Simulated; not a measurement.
**AlGaN2: a listed cell, distorted in several ways**

Aim: see how energy, forces, stress and gap of AlGaN2 answer to moves of single atoms, random distortions, further strains and shifts, distortions that keep the symmetry, other functionals. Nothing is relaxed unless a step says so.

Method: DFT PBE, scalar-relativistic, plane waves, PAW.

## Step 1: The structure to begin with

The structure is tetragonal, space group P-4m2 (No. 115). The conventional cell has a = 3.141 Å, b = 3.141 Å, c = 4.424 Å, α = 90.00°, β = 90.00°, γ = 90.00°. Around Al (site symmetry -4m2) lie 4 N at 1.89 Å. Around Ga (site symmetry -4m2) lie 4 N at 1.95 Å. N (site symmetry 2mm) has 2 Al at 1.89 Å and 2 Ga at 1.95 Å as nearest neighbours.

Structure file:

```cif
data_structure
_symmetry_space_group_name_H-M 'P 1'
_symmetry_Int_Tables_number 1
_cell_length_a 3.1409
_cell_length_b 3.1409
_cell_length_c 4.4238
_cell_angle_alpha 90.000
_cell_angle_beta 90.000
_cell_angle_gamma 90.000
_cell_volume 43.64
loop_
_atom_site_label
_atom_site_type_symbol
_atom_site_fract_x
_atom_site_fract_y
_atom_site_fract_z
_atom_site_occupancy
Al1 Al 0.50000 0.50000 0.50000 1
Ga1 Ga 0.00000 0.00000 0.00000 1
N1 N 0.50000 0.00000 0.73827 1
N2 N 0.00000 0.50000 0.26173 1
```

The structure comes from the Materials Project (structure only).

## Step 2: A change within the space group

The change: strain xx, yy, zz, yz, xz, xy = +0.7, +0.7, +9.7, +0.0, +0.0, +0.0 %; atoms moved by 0.15 Å root mean square, at most 0.21 Å.

File input.yaml:

```yaml
crystal:
  lattice:
    - [3.1623292389, 0.0, 0.0]
    - [0.0, 3.1623292389, 0.0]
    - [0.0, 0.0, 4.8521981677]
  atoms:
    - { symbol: Al, position: [0.5, 0.5, 0.5] }
    - { symbol: Ga, position: [0.0, 0.0, 0.0] }
    - { symbol: "N", position: [0.5, 0.0, 0.7862168456] }
    - { symbol: "N", position: [0.0, 0.5, 0.2137831544] }
basis:
  ecutwfc: 420
kpoints:
  mp_grid: { grid: [10, 10, 6] }
hamiltonian:
  xc: pbe
scf:
  occupations: { method: gaussian, width: 0.02 }
output:
  forces: true
  stress: true
  eigenvalues: true
```

The program printed (excerpt; [...] marks lines left out):

```text
Warning: RAYON_NUM_THREADS=1 ignored (pool sized by the plan → 1); use --threads N
[...]
Pseudopotentials: kind: paw
Pseudopotential: Al, paw, valence charge 3, recommended cutoff 420 eV (normal), Al.paw
Pseudopotential: Ga, paw, valence charge 13, recommended cutoff 420 eV (normal), Ga.paw
Pseudopotential: N, paw, valence charge 5, recommended cutoff 420 eV (normal), N.paw
Functional definition: PBE
[...]
Crystal: 4 atoms, lattice volume = 48.524 Å³
Basis set: ecut = 420 eV, 953 PW (Γ), exchange–correlation on 48×48×72 points (8 copies of the dense FFT grid, shifted against one another)
Bands: 17, of which v1, the nominal top of the filled ones, is band 13 counted from 1 (12 counted from 0)
Symmetry: 8 space group operations
Space group: P-4m2 (ITA 115), of the structure as read, at distance tolerance 3.6e-5 Å
k-points: 84 of 600 (time reversal used)
[...]
SCF iter   1: F=—  HF=-5090.815513 eV  |F-HF|=—  |Δ(HF+E_count)|=         —  Δρ=1.52e-3  dr2=2.25e-3  ethr=1.77e-3  ⟨swp⟩=5.9  Hψ=7261  notcnv=0
[...]
SCF iter   6: F=-5090.815916 eV  HF=-5090.815916 eV  |F-HF|=1.02e-8  |Δ(HF+E_count)|=   4.87e-7  Δρ=4.49e-6  dr2=4.06e-9  ethr=3.85e-10  ⟨swp⟩=5.0  Hψ=6483  notcnv=0
[...]
SCF converged after 6 iterations
Free energy (F): -5090.815916 eV
[...]
E sigma→0 (E₀):  -5090.815916 eV
Fermi energy:    8.346997 eV
[...]
--- Forces (eV/Å), atoms counted from 1 ---
  atom   1  Al    -0.00000000     0.00000000     0.00000000
  atom   2  Ga    -0.00000000     0.00000000     0.00000000
  atom   3  N      0.00000000     0.00000000    -4.51315767
  atom   4  N      0.00000000     0.00000000     4.51315767
[...]
--- Stress (GPa, compression-positive) ---
       -0.213841       0.000000      -0.000000
        0.000000      -0.213841       0.000000
       -0.000000       0.000000     -18.961721
  P = ⅓ Tr σ = -6.4631 GPa (-64.631 kbar)
--- Band table (eV; the first three rows and the last of 84) ---
  k-point 0: bands = ["-7.8063", "-6.8792", "-5.5676", "-5.5676", "-5.4823", "-5.2849", "-4.0873", "1.6780", "5.4115", "5.4115", "7.0834", "7.5507", "7.5507", "9.1431", "10.8016", "15.0161", "17.3709"]
[...]
```

Run time: 7.7 s. Hardware: 1 thread of an Arm CPU, shared host; peak memory 0.36 GiB.

## Step 3: A single atom displaced

What differs from the listed cell: atom 3 (N) moved by 0.15 Å.

File input.yaml:

```yaml
crystal:
  lattice:
    - [3.1408770487, 0.0, 0.0]
    - [0.0, 3.1408770487, 0.0]
    - [0.0, 0.0, 4.42383794]
  atoms:
    - { symbol: Al, position: [0.5, 0.5, 0.5] }
    - { symbol: Ga, position: [0.0, 0.0, 0.0] }
    - { symbol: "N", position: [0.5, 0.0, 0.7721720195] }
    - { symbol: "N", position: [0.0, 0.5, 0.26173519] }
basis:
  ecutwfc: 420
kpoints:
  mp_grid: { grid: [10, 10, 6] }
hamiltonian:
  xc: pbe
scf:
  occupations: { method: gaussian, width: 0.02 }
output:
  forces: true
  stress: true
  eigenvalues: true
  populations: true
```

The program printed (excerpt; [...] marks lines left out):

```text
Warning: RAYON_NUM_THREADS=1 ignored (pool sized by the plan → 1); use --threads N
[...]
[... 5 set-up lines as earlier in the session ...]
[...]
Crystal: 4 atoms, lattice volume = 43.642 Å³
Basis set: ecut = 420 eV, 855 PW (Γ), exchange–correlation on 48×48×60 points (8 copies of the dense FFT grid, shifted against one another)
Bands: 17, of which v1, the nominal top of the filled ones, is band 13 counted from 1 (12 counted from 0)
Symmetry: 4 space group operations
Space group: Pmm2 (ITA 25), of the structure as read, at distance tolerance 3.5e-5 Å
k-points: 144 of 600 (time reversal used)
[...]
Free energy (F): -5091.877140 eV
[...]
E sigma→0 (E₀):  -5091.877140 eV
Fermi energy:    9.981017 eV
[...]
--- Forces (eV/Å), atoms counted from 1 ---
  atom   1  Al     0.00000000     0.00000000     0.88615011
  atom   2  Ga     0.00000000     0.00000000     1.12306936
  atom   3  N      0.00000000     0.00000000    -2.86908628
  atom   4  N      0.00000000     0.00000000     0.85987831
[...]
--- Stress (GPa, compression-positive) ---
       12.120479       0.000000       0.000000
        0.000000       1.852303       0.000000
        0.000000       0.000000       5.851592
  P = ⅓ Tr σ = 6.6081 GPa (66.081 kbar)
--- Band table (eV; the first three rows and the last of 144) ---
  k-point 0: bands = ["-7.1312", "-5.7430", "-4.5314", "-4.4699", "-4.4375", "-4.2346", "-3.0599", "3.0044", "5.9969", "6.2348", "8.3003", "8.4696", "8.6361", "11.3259", "11.8012", "16.0609", "19.7732"]
[...]
--- Löwdin populations: 4 sites ---
  site symbol       q [e]
     0     Al      1.9166
     1     Ga     12.2556
     2      N      5.8519
     3      N      5.8806
  spilling = 0.003667 (of n_electrons = 26.000000)
```

It took 14 s on 1 thread of an Arm CPU, shared host; peak memory 0.38 GiB.

Site by site:

```csv
atom,Löwdin electrons
Al1,1.92
Ga2,12.26
N3,5.85
N4,5.88
```

## Step 4: A distortion that keeps the symmetry

What differs from the listed cell: strain xx, yy, zz, yz, xz, xy = +0.5, +0.5, +6.5, +0.0, +0.0, +0.0 %; atoms moved by 0.15 Å root mean square, at most 0.21 Å.

File input.yaml:

```yaml
crystal:
  lattice:
    - [3.157806376, 0.0, 0.0]
    - [0.0, 3.157806376, 0.0]
    - [0.0, 0.0, 4.7131127029]
  atoms:
    - { symbol: Al, position: [0.5, 0.5, 0.5] }
    - { symbol: Ga, position: [0.0, 0.0, 0.0] }
    - { symbol: "N", position: [0.5, 0.0, 0.7862168456] }
    - { symbol: "N", position: [0.0, 0.5, 0.2137831544] }
basis:
  ecutwfc: 420
kpoints:
  mp_grid: { grid: [10, 10, 6] }
hamiltonian:
  xc: pbe
scf:
  occupations: { method: gaussian, width: 0.02 }
output:
  forces: true
  stress: true
  eigenvalues: true
```

The program printed (excerpt; [...] marks lines left out):

```text
Warning: RAYON_NUM_THREADS=1 ignored (pool sized by the plan → 1); use --threads N
[...]
[... 5 set-up lines as earlier in the session ...]
[...]
Crystal: 4 atoms, lattice volume = 46.998 Å³
Basis set: ecut = 420 eV, 935 PW (Γ), exchange–correlation on 48×48×64 points (8 copies of the dense FFT grid, shifted against one another)
Bands: 17, of which v1, the nominal top of the filled ones, is band 13 counted from 1 (12 counted from 0)
[... 2 set-up lines as earlier in the session ...]
k-points: 84 of 600 (time reversal used)
[...]
SCF iter   6: F=-5090.947596 eV  HF=-5090.947596 eV  |F-HF|=2.18e-9  |Δ(HF+E_count)|=   7.10e-8  Δρ=2.21e-6  dr2=1.01e-9  ethr=2.37e-10  ⟨swp⟩=2.0  Hψ=4824  notcnv=0
[...]
SCF converged after 6 iterations
Free energy (F): -5090.947596 eV
[...]
E sigma→0 (E₀):  -5090.947596 eV
Fermi energy:    8.827276 eV
[...]
--- Forces (eV/Å), atoms counted from 1 ---
  atom   1  Al    -0.00000000     0.00000000     0.00000000
  atom   2  Ga    -0.00000000     0.00000000     0.00000000
  atom   3  N      0.00000000     0.00000000    -4.74561831
  atom   4  N      0.00000000     0.00000000     4.74561831
[...]
--- Stress (GPa, compression-positive) ---
        3.412031       0.000000      -0.000000
        0.000000       3.412031       0.000000
       -0.000000       0.000000     -11.617830
  P = ⅓ Tr σ = -1.5979 GPa (-15.979 kbar)
--- Band table (eV; the first three rows and the last of 84) ---
  k-point 0: bands = ["-7.6446", "-6.5893", "-5.1965", "-5.1965", "-5.1042", "-4.8808", "-3.6429", "2.1347", "5.5885", "5.5885", "7.5572", "7.8811", "7.8811", "9.7733", "11.0855", "15.3303", "17.9957"]
[...]
```

Run time: 7 s. Hardware: 1 thread of an Arm CPU, shared host; peak memory 0.36 GiB.

## Step 5: A change within the space group

The change: strain xx, yy, zz, yz, xz, xy = -0.4, -0.4, +1.1, +0.0, +0.0, +0.0 %; atoms moved by 0.03 Å root mean square, at most 0.04 Å.

File input.yaml:

```yaml
crystal:
  lattice:
    - [3.1287218545, 0.0, 0.0]
    - [0.0, 3.1287218545, 0.0]
    - [0.0, 0.0, 4.4730752563]
  atoms:
    - { symbol: Al, position: [0.5, 0.5, 0.5] }
    - { symbol: Ga, position: [0.0, 0.0, 0.0] }
    - { symbol: "N", position: [0.5, 0.0, 0.7478552171] }
    - { symbol: "N", position: [0.0, 0.5, 0.2521447829] }
basis:
  ecutwfc: 420
kpoints:
  mp_grid: { grid: [10, 10, 6] }
hamiltonian:
  xc: pbe
scf:
  occupations: { method: gaussian, width: 0.02 }
output:
  forces: true
  stress: true
  eigenvalues: true
  populations: true
```

The program printed (excerpt; [...] marks lines left out):

```text
Warning: RAYON_NUM_THREADS=1 ignored (pool sized by the plan → 1); use --threads N
[...]
[... 5 set-up lines as earlier in the session ...]
[...]
Crystal: 4 atoms, lattice volume = 43.786 Å³
Basis set: ecut = 420 eV, 855 PW (Γ), exchange–correlation on 48×48×60 points (8 copies of the dense FFT grid, shifted against one another)
Bands: 17, of which v1, the nominal top of the filled ones, is band 13 counted from 1 (12 counted from 0)
[... 1 set-up line as earlier in the session ...]
Space group: P-4m2 (ITA 115), of the structure as read, at distance tolerance 3.5e-5 Å
k-points: 84 of 600 (time reversal used)
[...]
SCF converged after 6 iterations
Free energy (F): -5092.050673 eV
[...]
E sigma→0 (E₀):  -5092.050673 eV
Fermi energy:    9.831878 eV
[...]
--- Forces (eV/Å), atoms counted from 1 ---
  atom   1  Al    -0.00000000     0.00000000     0.00000000
  atom   2  Ga    -0.00000000     0.00000000     0.00000000
  atom   3  N      0.00000000     0.00000000    -1.04369798
  atom   4  N      0.00000000     0.00000000     1.04369798
[...]
--- Stress (GPa, compression-positive) ---
        5.241630       0.000000      -0.000000
        0.000000       5.241630       0.000000
       -0.000000       0.000000       3.578299
  P = ⅓ Tr σ = 4.6872 GPa (46.872 kbar)
--- Band table (eV; the first three rows and the last of 84) ---
  k-point 0: bands = ["-7.1112", "-5.7426", "-4.5740", "-4.5740", "-4.5206", "-4.3472", "-3.2601", "2.8145", "6.1594", "6.1594", "8.2627", "8.4253", "8.4253", "11.2384", "11.8864", "16.1581", "19.7211"]
[...]
--- Löwdin populations: 4 sites ---
  site symbol       q [e]
     0     Al      1.9102
     1     Ga     12.2609
     2      N      5.8672
     3      N      5.8672
  spilling = 0.003635 (of n_electrons = 26.000000)
```

Run time: 8.4 s. Hardware: 1 thread of an Arm CPU, shared host; peak memory 0.34 GiB.

By site:

| atom | Löwdin electrons |
| --- | --- |
| Al1 | 1.91 |
| Ga2 | 12.26 |
| N3 | 5.87 |
| N4 | 5.87 |

(Continued in part 2 of 2.)
